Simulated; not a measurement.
# W(CH)F3 (CHF3W): a spread of methods and bases

Aim: run W(CH)F3 (CHF3W) under a spread of inputs, and see what each costs and gives.

The runs use an electronic-structure code, Gaussian basis; the settings change from run to run.

## Step 1: The geometry

The structure was relaxed beforehand with r2SCAN-D4/def2-SVP. W takes a core potential in def2 sets; no spin-orbit term is included.

6 atoms, charge 0, spin multiplicity 1.

Atoms are counted from 1 here; the program's logs count them from 0.

Bond lengths: W1–C2 1.742 Å, W1–F4 1.870 Å, W1–F5 1.870 Å, W1–F6 1.870 Å, C2–H3 1.094 Å. Angles: C2–W1–F4 104.0°, C2–W1–F5 104.0°, C2–W1–F6 104.0°, F4–W1–F5 114.3°, F4–W1–F6 114.3°, F5–W1–F6 114.4°, W1–C2–H3 180.0°.

## Step 2: BHLYP/def2-SVPD

This run has charge +1, multiplicity 2, atoms shaken by 0.08 Å, a grid of angular degree 47, D3(BJ) dispersion.

in.yaml reads:

```yaml
crystal:
  periodic: [false, false, false]
  atoms:
    - {symbol: W, position_ang: [-0.031940, 0.052348, -0.565370]}
    - {symbol: C, position_ang: [-0.044500, -0.014147, 1.209328]}
    - {symbol: H, position_ang: [-0.033906, -0.077075, 2.238696]}
    - {symbol: F, position_ang: [1.840451, 0.127210, -0.956316]}
    - {symbol: F, position_ang: [-0.877523, 1.524952, -0.973971]}
    - {symbol: F, position_ang: [-0.936293, -1.490072, -0.910786]}
basis:
  gaussian: {orbitals: def2-SVPD, final_grid: {core_spheres: 20, valence_spheres: 16, degree: 47}}
total_charge: 1
magnetization: {spin_polarized: true, initial_magnetization: 1}
hamiltonian: {xc: {name: BHLYP}, dispersion: d3bj}
scf: {omitted_lower_state_checks: [starts]}
output: {forces: true}
```

Launch:

```
$ dft run in.yaml --threads 4 --pin off --events-out ev --progress --plain --max-ram 3916MiB
```

Output:

```text
Functional definition: BHLYP
  name "BHLYP"
  cite "Becke, J. Chem. Phys. 98, 1372 (1993) doi:10.1063/1.464304"
  cite "Becke, Phys. Rev. A 38, 3098 (1988) doi:10.1103/PhysRevA.38.3098"
  cite "Lee, Yang & Parr, Phys. Rev. B 37, 785 (1988) doi:10.1103/PhysRevB.37.785"
  parameter a = 0.5
  exchange = (1 - a)*b88_x + a*exact_x
  correlation = lyp_c
these checks for a lower state are left out or cut short: starts
1265 factors; integrals over basis functions are off by at most 1.4e-3 eV
mean field evaluation 1: about -10993.3840 eV, gradient 6.5e1 eV
mean field evaluation 2: about -10945.9760 eV, gradient 1.4e2 eV
mean field evaluation 4: about -11007.1271 eV, gradient 6.4e0 eV
mean field evaluation 8: about -11007.4177 eV, gradient 6.3e-1 eV
mean field evaluation 16: about -11007.4248 eV, gradient 4.9e-2 eV
mean field evaluation 32: about -11007.4281 eV, gradient 1.9e-5 eV
mean field -11007.42814233 eV, -404.5155231278 hartree, gradient 5.1e-6 eV, S^2 0.760646; 0 other end points of the search recorded, 0 dependent functions left out
the calculation of the forces begins
reference -11007.42833058 eV, -404.5155300460 hartree; 24, 23 occupied and 108, 109 virtual orbitals, 1265 factors
Total energy: -11007.61766625 eV, -404.5224880033 hartree
Atom 0 at    -0.031940     0.052348    -0.565370 Å, force     2.942369    -2.917906    -1.594061 eV/Å
Atom 1 at    -0.044500    -0.014147     1.209328 Å, force     0.017588     0.361349    -0.709335 eV/Å
Atom 2 at    -0.033906    -0.077075     2.238696 Å, force    -0.031251    -0.120175     2.494735 eV/Å
Atom 3 at     1.840451     0.127210    -0.956316 Å, force    -2.445404    -0.108552     0.353654 eV/Å
Atom 4 at    -0.877523     1.524952    -0.973971 Å, force    -1.043484     2.476887    -0.452140 eV/Å
Atom 5 at    -0.936293    -1.490072    -0.910786 Å, force     0.560182     0.308397    -0.092853 eV/Å
Dipole moment:    -0.192616     0.018714     0.605452 e Å
Checks for a lower state left out: starts
```

It took 8 s on 4 threads of INTEL XEON PLATINUM 8581C at 2.30GHz, shared host; peak memory 0.58 GiB.

Largest force 4.440 eV/Å, ⟨S²⟩ 0.761.

## Step 3: RPBE/def2-mTZVP

This run has atoms shaken by 0.08 Å, relativity set to none, high accuracy.

in.yaml reads:

```yaml
crystal:
  periodic: [false, false, false]
  atoms:
    - {symbol: W, position_ang: [-0.015377, -0.004047, -0.496990]}
    - {symbol: C, position_ang: [0.049045, -0.100457, 1.260797]}
    - {symbol: H, position_ang: [0.041730, -0.148643, 2.293996]}
    - {symbol: F, position_ang: [1.829138, 0.139182, -1.089094]}
    - {symbol: F, position_ang: [-0.855056, 1.419005, -1.056237]}
    - {symbol: F, position_ang: [-0.828413, -1.600112, -0.999761]}
basis:
  gaussian: {orbitals: def2-mTZVP}
hamiltonian: {xc: {name: RPBE}, pseudopotentials: {relativity: none}}
accuracy: high
scf: {omitted_lower_state_checks: [starts]}
```

Same command.

Output:

```text
Functional definition: RPBE
  name "RPBE"
  cite "Hammer, Hansen & Nørskov, Phys. Rev. B 59, 7413 (1999) doi:10.1103/PhysRevB.59.7413"
  cite "Perdew, Burke & Ernzerhof, Phys. Rev. Lett. 77, 3865 (1996) doi:10.1103/PhysRevLett.77.3865"
  parameter kappa = 0.804
  parameter beta = 0.06672455060314922
  exchange = rpbe_x(kappa = kappa, mu = beta*pi^2/3)
  correlation = pbe_c(beta = beta)
these checks for a lower state are left out or cut short: starts
2274 factors; integrals over basis functions are off by at most 4.0e-9 eV
mean field evaluation 1: about -11013.7633 eV, gradient 1.1e2 eV
mean field evaluation 2: about -10778.4708 eV, gradient 2.7e2 eV
mean field evaluation 4: about -11032.0696 eV, gradient 4.6e1 eV
mean field evaluation 8: about -11036.6678 eV, gradient 1.0e0 eV
mean field evaluation 16: about -11036.6632 eV, gradient 4.8e-4 eV
mean field -11036.66322707 eV, -405.5898926760 hartree, gradient 3.5e-8 eV, S^2 0.000000; 0 other end points of the search recorded, 0 dependent functions left out
reference -11036.66323104 eV, -405.5898928217 hartree; 24, 24 occupied and 91, 91 virtual orbitals, 2274 factors
Total energy: -11036.66323104 eV, -405.5898928217 hartree
Checks for a lower state left out: starts
```

It took 1.9 s on 4 threads of INTEL XEON PLATINUM 8581C at 2.30GHz, shared host.

## Step 4: r2SCANh/def2-SVPD

Set apart from the defaults: unrestricted orbitals, coordinates scaled by 1.12, the search for lower states set to full.

in.yaml reads:

```yaml
crystal:
  periodic: [false, false, false]
  atoms:
    - {symbol: W, position_ang: [-0.007539, 0.010773, -0.600882]}
    - {symbol: C, position_ang: [0.017509, -0.024186, 1.349457]}
    - {symbol: H, position_ang: [0.032843, -0.046140, 2.574199]}
    - {symbol: F, position_ang: [2.017799, 0.020831, -1.134799]}
    - {symbol: F, position_ang: [-1.030735, 1.779392, -1.062443]}
    - {symbol: F, position_ang: [-1.029876, -1.740671, -1.125532]}
basis:
  gaussian: {orbitals: def2-SVPD}
magnetization: {spin_polarized: true, initial_magnetization: 0}
hamiltonian: {xc: {name: r2SCANh}}
scf: {lower_state_search: full}
```

The command is unchanged.

Output:

```text
Functional definition: r2SCANh
  name "r2SCANh"
  cite "Bursch, Neugebauer, Ehlert & Grimme, J. Chem. Phys. 156, 134105 (2022) doi:10.1063/5.0086040"
  cite "Furness, Kaplan, Ning, Perdew & Sun, J. Phys. Chem. Lett. 11, 8208 (2020) doi:10.1021/acs.jpclett.0c02405"
  cite "Furness, Kaplan, Ning, Perdew & Sun, J. Phys. Chem. Lett. 11, 9248 (2020) doi:10.1021/acs.jpclett.0c03077"
  parent r2scan
  parameter a = 0.1
  parameter k0 = 0.174
  parameter k1 = 0.065
  parameter a1 = 4.9479
  exchange = (1 - a)*r2scan_x(k0 = k0, k1 = k1, a1 = a1) + a*exact_x
  correlation = r2scan_c
1104 factors; their error is unknown
mean field evaluation 1: about -10996.3944 eV, gradient 7.1e1 eV
mean field evaluation 2: about -10746.4578 eV, gradient 2.3e2 eV
mean field evaluation 4: about -11005.7666 eV, gradient 5.1e1 eV
mean field evaluation 8: about -11018.6437 eV, gradient 3.5e-1 eV
mean field evaluation 16: about -11018.6623 eV, gradient 5.5e-4 eV
mean field evaluation 32: about -11018.6784 eV, gradient 2.0e-5 eV
mean field evaluation 64: about -10989.5571 eV, gradient 5.1e1 eV
mean field evaluation 96: about -11018.6660 eV, gradient 1.0e-1 eV
mean field evaluation 128: about -11018.6548 eV, gradient 7.8e-1 eV
mean field evaluation 160: about -11018.6516 eV, gradient 3.4e-1 eV
mean field evaluation 192: about -11018.6414 eV, gradient 1.0e0 eV
mean field evaluation 224: about -11018.6784 eV, gradient 5.0e-6 eV
mean field -11018.67842911 eV, -404.9289635413 hartree, gradient 4.5e-6 eV, S^2 0.257638; 9 other end points of the search recorded, 0 dependent functions left out
reference -11018.67844771 eV, -404.9289642250 hartree; 24, 24 occupied and 108, 108 virtual orbitals, 1104 factors
Total energy: -11018.67844771 eV, -404.9289642250 hartree
```

Run time: 20 s. Hardware: 4 threads of INTEL XEON PLATINUM 8581C at 2.30GHz, shared host; peak memory 0.65 GiB.

⟨S²⟩ 0.258. The spin excess of 0.26 shows a contaminated determinant.

## Step 5: All runs side by side

| level | charge | multiplicity | geometry | functions | energy (eV) | time |
| --- | --- | --- | --- | --- | --- | --- |
| BHLYP/def2-SVPD | 1 | 2 | shaken | 132 | -11007.618 | 8 s |
| RPBE/def2-mTZVP | 0 | 1 | shaken | 115 | -11036.663 | 1.9 s |
| r2SCANh/def2-SVPD | 0 | 1 | scaled | 132 | -11018.678 | 20 s |

## Step 6: Summary of results

| quantity | value |
| --- | --- |
| runs | 3 |
| quickest | RPBE/def2-mTZVP, 1.9 s |
| slowest | r2SCANh/def2-SVPD, 20 s |

What this shows: The runs differ in state or geometry as well as level, so their energies can't be set against each other. Run time spans a factor of 11, from RPBE/def2-mTZVP to r2SCANh/def2-SVPD. The jobs differ in tasks and options as well as level.

Hardware for the timed runs behind this: 4 threads of Intel Xeon Platinum 8581C. The machines were shared with other jobs. The program was a development build.
